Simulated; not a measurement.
# LiGa2AuS4: one candidate of a structure search, part 4 of 4

Aim: relax a trial structure of LiGa2AuS4 and see where it ends.

DFT PBE, scalar-relativistic, plane waves, PAW.

## Step 6: Final relaxation

The end of the coarse run is made exact in the group found at a tolerance of 0.06 Å and reduced to its primitive cell.

Contents of input.yaml:

```yaml
crystal:
  lattice:
    - [4.5621734361, 0.0, 0.0]
    - [0.0, 4.5621734361, 0.0]
    - [0.0, 0.0, 9.6141037012]
  atoms:
    - { symbol: Li, position: [0.0, 0.0, 0.0] }
    - { symbol: Ga, position: [0.5, 0.5, 0.8463170919] }
    - { symbol: Ga, position: [0.5, 0.5, 0.1536829081] }
    - { symbol: S, position: [0.0, 0.5, 0.0] }
    - { symbol: S, position: [0.5, 0.0, 0.0] }
    - { symbol: S, position: [0.0, 0.0, 0.7284496602] }
    - { symbol: S, position: [0.0, 0.0, 0.2715503398] }
    - { symbol: Au, position: [0.0, 0.0, 0.5] }
basis:
  ecutwfc: 420
kpoints:
  mp_grid: { grid: [8, 8, 4] }
hamiltonian:
  xc: pbe
scf:
  occupations: { method: gaussian, width: 0.1 }
output:
  forces: true
  stress: true
  eigenvalues: true
  write_density: true
  write_potential: true
  elf: true
  volumetric_format: npy
relax:
  adjacent_minimum: "off"
  f_tol: 0.01
  max_steps: 80
  cell: { stress_tol: 0.05 }
```

Command:

```console
$ dft run input.yaml --threads 1 --pin off --max-ram 2560MiB --backend cpu --events-out ev --progress --plain --runs-dir out
```

The log of the run:

```text
Warning: RAYON_NUM_THREADS=1 ignored (pool sized by the plan → 1); use --threads N
Engine: dft, aarch64-unknown-linux-gnu
Pseudopotentials: kind: paw
Pseudopotential: Li, paw, valence charge 3, recommended cutoff 420 eV (normal), Li.paw
Pseudopotential: Ga, paw, valence charge 13, recommended cutoff 420 eV (normal), Ga.paw
Pseudopotential: S, paw, valence charge 6, recommended cutoff 420 eV (normal), S.paw
Pseudopotential: Au, paw, valence charge 19, recommended cutoff 420 eV (normal), Au.paw
Functional definition: PBE
  parameter kappa = 0.804
  parameter beta = 0.06672455060314922
  exchange = pbe_x(kappa = kappa, mu = beta*pi^2/3)
  correlation = pbe_c(beta = beta)
Crystal: 8 atoms, lattice volume = 200.102 Å³
Basis set: ecut = 420 eV, 3913 PW (Γ), exchange–correlation on 64×64×144 points (8 copies of the dense FFT grid, shifted against one another)
Bands: 44, of which v1, the nominal top of the filled ones, is band 36 counted from 1 (35 counted from 0)
Symmetry: 16 space group operations
Space group: P4/mmm (ITA 123), of the structure as read, at distance tolerance 5.8e-5 Å
k-points: 45 of 256
Non-local potential: Li, projectors of the file, l = 0: 3, l = 1: 2, l = 2: 1
Non-local potential: Ga, projectors of the file, l = 0: 2, l = 1: 2, l = 2: 3, l = 3: 1
Non-local potential: S, projectors of the file, l = 0: 2, l = 1: 2, l = 2: 2
Non-local potential: Au, projectors of the file, l = 0: 3, l = 1: 2, l = 2: 2, l = 3: 1
PAW form: soft (Blöchl's): semilocal exchange-correlation on the pseudo side does not see the compensation charge
PAW one-centre angular grid: Li, 110 points (default); XC on 64 Gauss nodes
PAW one-centre angular grid: Ga, 590 points (default); XC on 64 Gauss nodes
PAW one-centre angular grid: S, 110 points (default); XC on 64 Gauss nodes
PAW one-centre angular grid: Au, 590 points (default); XC on 64 Gauss nodes
Initial density: superposition of atomic densities (neutral atoms: chi_scale 0, normalization atom), corrected by the library's trained network
Initial wavefunctions: pseudopotential atomic-orbital guess
Functional: x = pbe(κ = 0.804, μ = 0.2195149727645171), c = pbe(β = 0.06672455060314922)
SCF iter   1: F=—  HF=-24527.652075 eV  |F-HF|=—  |Δ(HF+E_count)|=         —  Δρ=4.45e-3  dr2=8.69e-2  ethr=1.77e-3  ⟨swp⟩=6.2  Hψ=7615  notcnv=0  defer=18
preconditioner: auto → LDOS  [metal: Δε(μ)=0.012 eV  Ē_g=11.112 eV  σ=0.100 eV  W_gap=0.07  n_scr=38 (ndim 8)  ℏωp=20.7 eV  f_vac=0.142  D(μ)=10.04/eV (n_scr^D=84)  β→1.0]
SCF iter   2: F=—  HF=-24527.644212 eV  |F-HF|=—  |Δ(HF+E_count)|=   7.86e-3  Δρ=3.99e-3  dr2=4.37e-2  ethr=1.21e-4  ⟨swp⟩=2.0  Hψ=3530  notcnv=0  defer=63
SCF iter   3: F=—  HF=-24527.639803 eV  |F-HF|=—  |Δ(HF+E_count)|=   4.41e-3  Δρ=2.30e-3  dr2=2.44e-2  ethr=6.07e-5  ⟨swp⟩=2.0  Hψ=2785  notcnv=0  defer=63
SCF iter   4: F=—  HF=-24527.638223 eV  |F-HF|=—  |Δ(HF+E_count)|=   1.58e-3  Δρ=1.84e-3  dr2=1.13e-2  ethr=3.39e-5  ⟨swp⟩=2.0  Hψ=3148  notcnv=0  defer=63
SCF iter   5: F=—  HF=-24527.635954 eV  |F-HF|=—  |Δ(HF+E_count)|=   2.27e-3  Δρ=8.47e-4  dr2=2.17e-3  ethr=1.58e-5  ⟨swp⟩=2.0  Hψ=3089  notcnv=0  defer=63
SCF iter   6: F=—  HF=-24527.635429 eV  |F-HF|=—  |Δ(HF+E_count)|=   5.24e-4  Δρ=2.16e-4  dr2=1.72e-4  ethr=3.02e-6  ⟨swp⟩=2.0  Hψ=3116  notcnv=0  defer=63
SCF iter   7: F=—  HF=-24527.635479 eV  |F-HF|=—  |Δ(HF+E_count)|=   4.92e-5  Δρ=7.80e-5  dr2=2.85e-5  ethr=2.39e-7  ⟨swp⟩=2.1  Hψ=2279  notcnv=0  defer=63
SCF iter   8: F=—  HF=-24527.635810 eV  |F-HF|=—  |Δ(HF+E_count)|=   3.31e-4  Δρ=2.42e-5  dr2=5.44e-6  ethr=3.95e-8  ⟨swp⟩=2.0  Hψ=3291  notcnv=0  defer=58
SCF iter   9: F=—  HF=-24527.635810 eV  |F-HF|=—  |Δ(HF+E_count)|=   2.50e-7  Δρ=8.10e-6  dr2=2.76e-7  ethr=7.55e-9  ⟨swp⟩=1.8  Hψ=2010  notcnv=0  defer=58
SCF iter  10: F=-24527.635810 eV  HF=-24527.635810 eV  |F-HF|=3.56e-8  |Δ(HF+E_count)|=   2.35e-8  Δρ=3.01e-6  dr2=5.66e-8  ethr=1.39e-10  ⟨swp⟩=15.1  Hψ=14067  notcnv=0
SCF 1 converged in 10 iterations: F = -24527.635810 eV  dr2 = 5.66e-8
relax step   1: F+E_penalty+E_count = -24527.63580969 eV  Δ(F+E_penalty+E_count) = +0.000e0 eV  max|allowed force component| = 4.821e-2 eV/Å  Δτ_max = 0.0000 Å  P = +0.258 GPa  Ω = 200.102 Å³  (10 SCF iters, dr2 threshold 1.00e-7 eV, accepted)
Crystal: 8 atoms, lattice volume = 202.454 Å³
Basis set: ecut = 420 eV, 3977 PW (Γ), exchange–correlation on 64×64×144 points (8 copies of the dense FFT grid, shifted against one another)
Initial density: handed on by an earlier stage of this run
Initial wavefunctions: those handed on with the density
iter 1 solved again at ethr=2.50e-5 eV; its pass at ethr=3.10e-3 eV (dr2=1.80e-2 eV) is discarded
SCF iter   1: F=—  HF=-24527.649395 eV  |F-HF|=—  |Δ(HF+E_count)|=         —  Δρ=2.01e-3  dr2=1.87e-2  ethr=2.50e-5  ⟨swp⟩=1.9  Hψ=8856  notcnv=0
preconditioner: auto → LDOS  [metal: Δε(μ)=0.030 eV  Ē_g=11.086 eV  σ=0.100 eV  W_gap=0.17  n_scr=38 (ndim 8)  ℏωp=20.5 eV  f_vac=0.147  D(μ)=10.69/eV (n_scr^D=100)  β→1.0]
SCF iter   2: F=—  HF=-24527.647219 eV  |F-HF|=—  |Δ(HF+E_count)|=   2.18e-3  Δρ=8.72e-4  dr2=2.26e-3  ethr=2.50e-5  ⟨swp⟩=2.5  Hψ=3326  notcnv=0
SCF iter   3: F=—  HF=-24527.647236 eV  |F-HF|=—  |Δ(HF+E_count)|=   1.71e-5  Δρ=4.63e-4  dr2=1.19e-3  ethr=3.14e-6  ⟨swp⟩=2.0  Hψ=3166  notcnv=0
SCF iter   4: F=—  HF=-24527.647121 eV  |F-HF|=—  |Δ(HF+E_count)|=   1.15e-4  Δρ=3.61e-4  dr2=4.27e-4  ethr=1.66e-6  ⟨swp⟩=2.0  Hψ=3135  notcnv=0
SCF iter   5: F=—  HF=-24527.647456 eV  |F-HF|=—  |Δ(HF+E_count)|=   3.35e-4  Δρ=2.46e-4  dr2=2.00e-4  ethr=5.93e-7  ⟨swp⟩=2.0  Hψ=2430  notcnv=0
SCF iter   6: F=—  HF=-24527.647432 eV  |F-HF|=—  |Δ(HF+E_count)|=   2.36e-5  Δρ=1.22e-4  dr2=6.60e-5  ethr=2.78e-7  ⟨swp⟩=3.0  Hψ=3383  notcnv=0
SCF iter   7: F=—  HF=-24527.647423 eV  |F-HF|=—  |Δ(HF+E_count)|=   9.10e-6  Δρ=4.53e-5  dr2=9.92e-6  ethr=9.17e-8  ⟨swp⟩=2.4  Hψ=2895  notcnv=0
SCF iter   8: F=-24527.647422 eV  HF=-24527.647422 eV  |F-HF|=3.06e-7  |Δ(HF+E_count)|=   1.20e-6  Δρ=1.09e-5  dr2=4.55e-7  ethr=1.11e-9  ⟨swp⟩=8.4  Hψ=14482  notcnv=0
SCF 2 converged in 8 iterations: F = -24527.647422 eV  dr2 = 4.55e-7
relax step   2: F+E_penalty+E_count = -24527.64742155 eV  Δ(F+E_penalty+E_count) = -1.161e-2 eV  max|allowed force component| = 9.258e-3 eV/Å  Δτ_max = 0.0281 Å  P = +0.002 GPa  Ω = 202.454 Å³  energy of the carried Pulay correction = -2.672e-4 eV  (8 SCF iters, dr2 threshold 8.00e-7 eV, accepted)
Crystal: 8 atoms, lattice volume = 202.738 Å³
Basis set: ecut = 420 eV, 3953 PW (Γ), exchange–correlation on 64×64×144 points (8 copies of the dense FFT grid, shifted against one another)
iter 1 solved again at ethr=1.04e-5 eV; its pass at ethr=3.10e-3 eV (dr2=7.49e-3 eV) is discarded
SCF iter   1: F=—  HF=-24527.652993 eV  |F-HF|=—  |Δ(HF+E_count)|=         —  Δρ=1.45e-3  dr2=7.93e-3  ethr=1.04e-5  ⟨swp⟩=1.9  Hψ=9027  notcnv=0
preconditioner: auto → LDOS  [metal: Δε(μ)=0.029 eV  Ē_g=11.088 eV  σ=0.100 eV  W_gap=0.16  n_scr=38 (ndim 8)  ℏωp=20.5 eV  f_vac=0.144  D(μ)=11.07/eV (n_scr^D=100)  β→1.0]
SCF iter   2: F=—  HF=-24527.652105 eV  |F-HF|=—  |Δ(HF+E_count)|=   8.88e-4  Δρ=5.35e-4  dr2=6.05e-4  ethr=1.04e-5  ⟨swp⟩=2.5  Hψ=2801  notcnv=0
SCF iter   3: F=—  HF=-24527.652091 eV  |F-HF|=—  |Δ(HF+E_count)|=   1.41e-5  Δρ=2.08e-4  dr2=3.65e-4  ethr=8.40e-7  ⟨swp⟩=2.0  Hψ=3363  notcnv=0
SCF iter   4: F=—  HF=-24527.652051 eV  |F-HF|=—  |Δ(HF+E_count)|=   3.96e-5  Δρ=1.12e-4  dr2=5.12e-5  ethr=5.06e-7  ⟨swp⟩=2.2  Hψ=2980  notcnv=0
SCF iter   5: F=—  HF=-24527.652516 eV  |F-HF|=—  |Δ(HF+E_count)|=   4.65e-4  Δρ=8.54e-5  dr2=2.69e-5  ethr=7.10e-8  ⟨swp⟩=2.0  Hψ=2486  notcnv=0
SCF iter   6: F=—  HF=-24527.652514 eV  |F-HF|=—  |Δ(HF+E_count)|=   2.31e-6  Δρ=5.76e-5  dr2=1.28e-5  ethr=3.74e-8  ⟨swp⟩=2.0  Hψ=2430  notcnv=0
SCF iter   7: F=—  HF=-24527.652512 eV  |F-HF|=—  |Δ(HF+E_count)|=   1.80e-6  Δρ=2.82e-5  dr2=3.26e-6  ethr=1.78e-8  ⟨swp⟩=1.4  Hψ=2338  notcnv=0
SCF iter   8: F=-24527.652511 eV  HF=-24527.652511 eV  |F-HF|=1.14e-7  |Δ(HF+E_count)|=   4.26e-7  Δρ=6.23e-6  dr2=1.67e-7  ethr=4.85e-10  ⟨swp⟩=7.2  Hψ=13894  notcnv=0
SCF 3 converged in 8 iterations: F = -24527.652511 eV  dr2 = 1.67e-7
relax step   3: F+E_penalty+E_count = -24527.65251134 eV  Δ(F+E_penalty+E_count) = -5.090e-3 eV  max|allowed force component| = 2.193e-2 eV/Å  Δτ_max = 0.0229 Å  P = -0.039 GPa  Ω = 202.738 Å³  energy of the carried Pulay correction = -2.992e-4 eV  (8 SCF iters, dr2 threshold 3.49e-7 eV, accepted)
[... 14 lines left out ...]
relax step   4: F+E_penalty+E_count = -24527.65388089 eV  Δ(F+E_penalty+E_count) = -1.370e-3 eV  max|allowed force component| = 1.227e-2 eV/Å  Δτ_max = 0.0083 Å  P = -0.020 GPa  Ω = 201.813 Å³  energy of the carried Pulay correction = -1.947e-4 eV  (9 SCF iters, dr2 threshold 3.98e-8 eV, accepted)
[... 15 lines left out ...]
relax step   5: F+E_penalty+E_count = -24527.65424355 eV  Δ(F+E_penalty+E_count) = -3.627e-4 eV  max|allowed force component| = 1.368e-2 eV/Å  Δτ_max = 0.0162 Å  P = -0.053 GPa  Ω = 201.129 Å³  energy of the carried Pulay correction = -1.171e-4 eV  (10 SCF iters, dr2 threshold 9.41e-9 eV, accepted)
[... 14 lines left out ...]
relax step   6: F+E_penalty+E_count = -24527.65478062 eV  Δ(F+E_penalty+E_count) = -5.371e-4 eV  max|allowed force component| = 1.108e-2 eV/Å  Δτ_max = 0.0112 Å  P = +0.011 GPa  Ω = 199.735 Å³  energy of the carried Pulay correction = +4.208e-5 eV  (9 SCF iters, dr2 threshold 2.01e-8 eV, accepted)
[... 12 lines left out ...]
relax step   7: F+E_penalty+E_count = -24527.65479076 eV  Δ(F+E_penalty+E_count) = -1.014e-5 eV  max|allowed force component| = 4.100e-6 eV/Å  Δτ_max = 0.0015 Å  P = +0.001 GPa  Ω = 199.758 Å³  energy of the carried Pulay correction = +3.937e-5 eV  (8 SCF iters, dr2 threshold 7.67e-9 eV, accepted)
Basis set: ecut = 420 eV, 3913 PW (Γ), exchange–correlation on 60×60×144 points (8 copies of the dense FFT grid, shifted against one another)
Initial wavefunctions: pseudopotential atomic-orbital guess (no wavefunctions were taken with the density)
iter 1 solved again at ethr=1.67e-7 eV; its pass at ethr=3.10e-3 eV (dr2=1.20e-4 eV) is discarded
SCF iter   1: F=—  HF=-24527.649732 eV  |F-HF|=—  |Δ(HF+E_count)|=         —  Δρ=2.53e-4  dr2=4.44e-6  ethr=1.67e-7  ⟨swp⟩=3.6  Hψ=12799  notcnv=0
preconditioner: auto → LDOS  [metal: Δε(μ)=0.004 eV  Ē_g=11.108 eV  σ=0.100 eV  W_gap=0.02  n_scr=38 (ndim 8)  ℏωp=20.7 eV  f_vac=0.136  D(μ)=11.43/eV (n_scr^D=126)  β→1.0]
SCF iter   2: F=—  HF=-24527.654975 eV  |F-HF|=—  |Δ(HF+E_count)|=   5.24e-3  Δρ=1.70e-5  dr2=8.95e-7  ethr=6.17e-9  ⟨swp⟩=3.2  Hψ=4233  notcnv=0
SCF iter   3: F=—  HF=-24527.654978 eV  |F-HF|=—  |Δ(HF+E_count)|=   3.23e-6  Δρ=8.68e-6  dr2=2.00e-7  ethr=1.24e-9  ⟨swp⟩=3.0  Hψ=3426  notcnv=0
SCF iter   4: F=—  HF=-24527.654983 eV  |F-HF|=—  |Δ(HF+E_count)|=   4.85e-6  Δρ=6.12e-6  dr2=6.24e-8  ethr=2.78e-10  ⟨swp⟩=2.7  Hψ=3380  notcnv=0
SCF iter   5: F=—  HF=-24527.654983 eV  |F-HF|=—  |Δ(HF+E_count)|=   2.12e-7  Δρ=2.36e-6  dr2=1.81e-8  ethr=8.67e-11  ⟨swp⟩=2.2  Hψ=3328  notcnv=0
SCF iter   6: F=—  HF=-24527.654983 eV  |F-HF|=—  |Δ(HF+E_count)|=   6.85e-9  Δρ=1.30e-6  dr2=6.61e-9  ethr=2.52e-11  ⟨swp⟩=2.1  Hψ=2708  notcnv=0
SCF iter   7: F=—  HF=-24527.654983 eV  |F-HF|=—  |Δ(HF+E_count)|=  4.40e-10  Δρ=9.24e-7  dr2=2.99e-9  ethr=9.18e-12  ⟨swp⟩=1.0  Hψ=1982  notcnv=0
SCF iter   8: F=—  HF=-24527.654983 eV  |F-HF|=—  |Δ(HF+E_count)|=  5.60e-10  Δρ=3.69e-7  dr2=7.33e-10  ethr=4.16e-12  ⟨swp⟩=2.0  Hψ=2365  notcnv=0
SCF iter   9: F=-24527.654983 eV  HF=-24527.654983 eV  |F-HF|=1.42e-10  |Δ(HF+E_count)|=  1.82e-11  Δρ=1.38e-7  dr2=4.49e-11  ethr=1.00e-12  ⟨swp⟩=5.5  Hψ=10003  notcnv=0
SCF 8 converged in 9 iterations: F = -24527.654983 eV  dr2 = 4.49e-11
relax step   8: F+E_penalty+E_count = -24527.65498328 eV  Δ(F+E_penalty+E_count) = -1.925e-4 eV  max|allowed force component| = 3.249e-4 eV/Å  Δτ_max = 0.0000 Å  P = +0.001 GPa  Ω = 199.758 Å³  stress off target by 2.59e-3 GPa  SCF on the basis re-selected at this cell (its energy is not comparable with the rows above)  (9 SCF iters)
basis re-selected at this cell: Δ(F+E_penalty+E_count) = -1.925e-4 eV, ΔP = -0.000 GPa vs the last step (what re-selecting the basis moved, of the pressure what is left beyond the Pulay correction that the steps carried, after the strain that the cell walked since its last selection, with what the two solves' SCF thresholds leave and, on support functions, any second-order correction that the steps lacked; it is no measure of the basis error at this ecutwfc). The dense FFT grid was sized anew with the basis: this SCF ran on 30×30×72 points, the steps before it on 32×32×72, so part of this shift can come from that change (see relax.cell in the input reference). This SCF's stress stands 2.59e-3 GPa from its target on what of the cell is left free (relax.cell.stress_tol is 5.00e-2 GPa) and its largest allowed force component is 3.25e-4 eV/Å (relax.f_tol is 1.00e-2 eV/Å): within both
SCF converged after 9 iterations
Free energy (F): -24527.654983 eV
Harris-Foulkes:  -24527.654983 eV  (|F-HF|=1.42e-10)
Internal energy: -24527.597831 eV  (E = F + TS)
E sigma→0 (E₀):  -24527.626407 eV
Entropy (-TS):   -0.057152 eV (-7.144 meV/atom)
Fermi energy:    4.053065 eV
--- Per-component energies (eV) ---
  E_band       = -818.032121
  E_kinetic    = 1274.370426
  E_local      = -8880.195860  (includes V_loc(G=0)·N_el)
  E_nonlocal   = 1001.005379
  E_hartree    = 3871.182570
  E_xc         = -759.679533
  E_vxc        = -746.270075  (∫ρ·V_xc dr)
  E_paw        = -16101.655656  (= ΣΔE_a)
  E_vpaw       = -1209.308101  (= ΣTr[D̂ρ^β])
  E_aug_tail   = 0.001217  (compensation charges beyond the density's cutoff)
  E_ewald      = -4932.626376
  E_smearing   = -0.057152  (= −TS)
  E_closure    = 0.000000  (closes the sum)
  Σ components = -24527.654983   (vs F -24527.654983, Δ=0.00e0)
--- Forces (eV/Å), atoms counted from 1 ---
  atom   1  Li     0.00000000     0.00000000     0.00000000
  atom   2  Ga    -0.00000000     0.00000000     0.00008005
  atom   3  Ga     0.00000000     0.00000000    -0.00008005
  atom   4  S      0.00000000     0.00000000     0.00000000
  atom   5  S      0.00000000     0.00000000     0.00000000
  atom   6  S      0.00000000     0.00000000    -0.00032486
  atom   7  S     -0.00000000     0.00000000     0.00032486
  atom   8  Au     0.00000000     0.00000000     0.00000000
  max |Σ_I F_I| component: 5.42e-20 eV/Å
--- Stress (GPa, compression-positive) ---
        0.000408       0.000000       0.000000
        0.000000       0.000408       0.000000
        0.000000       0.000000       0.002595
  P = ⅓ Tr σ = 0.0011 GPa (0.011 kbar)
--- Band table (eV; the first three rows and the last of 45) ---
  k-point 0: bands = ["-100.7532", "-52.6328", "-51.9383", "-51.9383", "-40.2432", "-10.3716", "-10.3484", "-10.3484", "-10.3420", "-10.2953", "-10.2953", "-10.2928", "-10.2831", "-10.2746", "-10.2692", "-9.3043", "-8.1063", "-7.5354", "-6.7459", "-1.4750", "-1.1944", "-0.2664", "-0.2664", "0.0581", "0.0581", "0.9975", "1.3656", "1.5441", "1.9097", "2.4347", "2.9469", "2.9469", "2.9984", "3.5567", "3.5567", "3.7287", "3.7287", "4.5421", "5.6472", "7.8418", "7.8418", "8.7872", "9.7205", "10.6474"]
  k-point 1: bands = ["-100.7532", "-52.6328", "-51.9383", "-51.9383", "-40.2432", "-10.3715", "-10.3484", "-10.3484", "-10.3420", "-10.2954", "-10.2954", "-10.2928", "-10.2831", "-10.2746", "-10.2692", "-9.2916", "-8.1883", "-7.4476", "-6.7459", "-1.9485", "-0.5711", "-0.3002", "-0.3002", "0.1104", "0.1104", "0.9438", "1.3653", "1.5441", "1.8801", "2.3161", "2.8004", "2.8004", "2.9990", "3.5248", "3.5248", "3.9406", "3.9406", "4.5030", "5.6780", "7.7137", "7.7137", "8.7335", "9.9454", "10.7901"]
  k-point 2: bands = ["-100.7532", "-52.6328", "-51.9383", "-51.9383", "-40.2432", "-10.3715", "-10.3484", "-10.3484", "-10.3420", "-10.2953", "-10.2953", "-10.2928", "-10.2832", "-10.2746", "-10.2692", "-9.2781", "-8.2563", "-7.3740", "-6.7459", "-2.1733", "-0.3274", "-0.3274", "-0.1320", "0.1568", "0.1568", "0.8317", "1.3651", "1.5441", "1.8587", "2.1768", "2.6846", "2.6846", "2.9995", "3.5166", "3.5166", "4.1007", "4.1007", "4.4854", "5.6890", "7.5883", "7.5883", "8.7078", "10.1737", "10.8253"]
  k-point 44: bands = ["-100.7532", "-52.6328", "-51.9384", "-51.9384", "-40.2427", "-10.4108", "-10.4108", "-10.3676", "-10.2987", "-10.2987", "-10.2866", "-10.2864", "-10.2789", "-10.2763", "-10.2758", "-8.1141", "-7.8815", "-7.8815", "-7.3539", "-3.4485", "-1.1400", "-0.1107", "-0.0960", "-0.0960", "0.4796", "0.7103", "0.7103", "1.4300", "1.6138", "2.7544", "2.7879", "3.1188", "3.1188", "3.3008", "3.3008", "3.5518", "4.4745", "4.6961", "8.2034", "8.2127", "8.7649", "8.7649", "9.2023", "9.2023"]
--- Relaxed structure (7 steps of the walk, 7 accepted, 1 SCFs on fresh bases) ---
  F+E_penalty+E_count = -24527.65498328 eV   max|allowed force component| = 3.249e-4 eV/Å   (the final SCF, on the basis selected at the relaxed cell)
  cell:  # Å, volume = 199.7582 Å³
    - [4.485586618546839, -4.6004916423539585e-34, 0.0]
    - [-4.6004916423539585e-34, 4.485586618546839, 0.0]
    - [0.0, 0.0, 9.928101515032033]
  atoms:
    - { symbol: Li, position: [9.069668597324573e-37, 5.771607289206547e-37, 1.127720488754639e-20] }
    - { symbol: Ga, position: [0.5, 0.5, 0.8441465183368708] }
    - { symbol: Ga, position: [0.5, 0.5, 0.15585348166312948] }
    - { symbol: S, position: [-9.646829326245228e-36, 0.5, 1.127720488754639e-20] }
    - { symbol: S, position: [0.5, -9.97663545705702e-36, 1.127720488754639e-20] }
    - { symbol: S, position: [-7.008380279750807e-36, 4.534834298662287e-36, 0.7221564742391189] }
    - { symbol: S, position: [-3.9329381099307467e-35, 3.8752220370386816e-36, 0.27784352576088117] }
    - { symbol: Au, position: [-6.637348382587529e-35, 7.173283345156708e-36, 0.5000000000000001] }
```

Wall time 7.3 min (1 thread of Arm Neoverse N1, shared host); peak memory 0.64 GiB.

Step by step:

| step | energy from step 1 (eV/cell) | largest force component (eV/Å) | pressure (GPa) | volume (Å³) |
| --- | --- | --- | --- | --- |
| 1 | 0.0000 | 0.0482 | 0.26 | 200.10 |
| 2 | -0.0116 | 0.0093 | 0.00 | 202.45 |
| 3 | -0.0167 | 0.0219 | -0.04 | 202.74 |
| 4 | -0.0181 | 0.0123 | -0.02 | 201.81 |
| 5 | -0.0184 | 0.0137 | -0.05 | 201.13 |
| 6 | -0.0190 | 0.0111 | 0.01 | 199.73 |
| 7 | -0.0190 | 0.0000 | 0.00 | 199.76 |
| 8 | -0.0192 | 0.0003 | 0.00 | 199.76 |

Step 1 is the start. Step 8 repeats the geometry before it on a plane-wave basis chosen anew for that cell, so its energy need not be comparable with the rows above.

|  | before | after | change |
| --- | --- | --- | --- |
| a (Å) | 4.562 | 4.486 | -1.7 % |
| b (Å) | 4.562 | 4.486 | -1.7 % |
| c (Å) | 9.614 | 9.928 | +3.3 % |
| volume (Å³/atom) | 25.01 | 24.97 | -0.2 % |
| shortest distance (Å) | 2.196 | 2.206 | +0.4 % |
| space group (0.01 Å) | P4/mmm | P4/mmm | same |

Forces and stress were held to the start's 16 operations: a distortion of lower symmetry was not tested.

Density in a lattice plane of the grid's cell (edges 4.49 and 9.93 Å, at 0.000 of the third edge), which holds Li and S and Au.

Ten even steps from ' ' (0.01 e/Å³) to '@' (15.06 e/Å³):
```
                    
                    
                    
                    
                    
                    
                    
                    
==::              ::
@@++..          ..++
==::              ::
                    
                    
                    
                    
                    
                    
                    
                    
**..              ..
```
Columns run along the first of these edges and rows up along the second, over one cell in 10 and 20 even steps from the bottom left corner. Atoms in the plane (fractional): Li at (0.00, 0.00), S at (0.50, 0.00), S at (1.00, 0.72), S at (1.00, 0.28), Au at (1.00, 0.50).

ELF in the same plane.

Ten even steps from '0' (0.01) to '9' (0.93):
```
5039868930
0015888510
7510232015
9972000279
2796000697
0586101685
8873000378
3332000233
6533101335
8653101356
6533101335
3332000233
8873000378
0586101685
2796000697
9972000279
7510232015
0015888510
5039868930
9539606935
```
Columns run along the first of these edges and rows up along the second, over one cell in 10 and 20 even steps from the bottom left corner. Atoms in the plane (fractional): Li at (0.00, 0.00), S at (0.50, 0.00), S at (1.00, 0.72), S at (1.00, 0.28), Au at (1.00, 0.50).

Both are smooth fields of the valence electrons: close to the nuclei they are not physical.

The highest ELF values outside the cores: 0.90 on the S–Li line, 0.9 Å from S; 0.90 in the shell around S, 0.8 Å from S; 0.55 beside Ga, off the lines to its neighbours, 1.4 Å from Ga.

## Step 7: What came out

The summary covers parts 1 to 4. Changes of volume or cell count from the first structure of part 1.

```
                              quantity                                                                      value
symmetry at the end (tolerance 0.05 Å)                                               space group P4/mmm (No. 123)
                     conventional cell  a = 4.486 Å, b = 4.486 Å, c = 9.928 Å, α = 90.00°, β = 90.00°, γ = 90.00°
                                volume                                                              24.97 Å³/atom
              energy over the elements                                                              +0.08 eV/atom
                       gap on the mesh                                                               none (metal)
```

In words: The space group P4/mmm (No. 123) is kept, and the volume per atom grows by 23.1 % from the first guess. The formation energy is positive, so the separate elements lie lower. No finished test with a distortion of lower symmetry is shown, so the end may be a saddle point. The runs treat Au without spin-orbit coupling. Other magnetic orders were not searched.
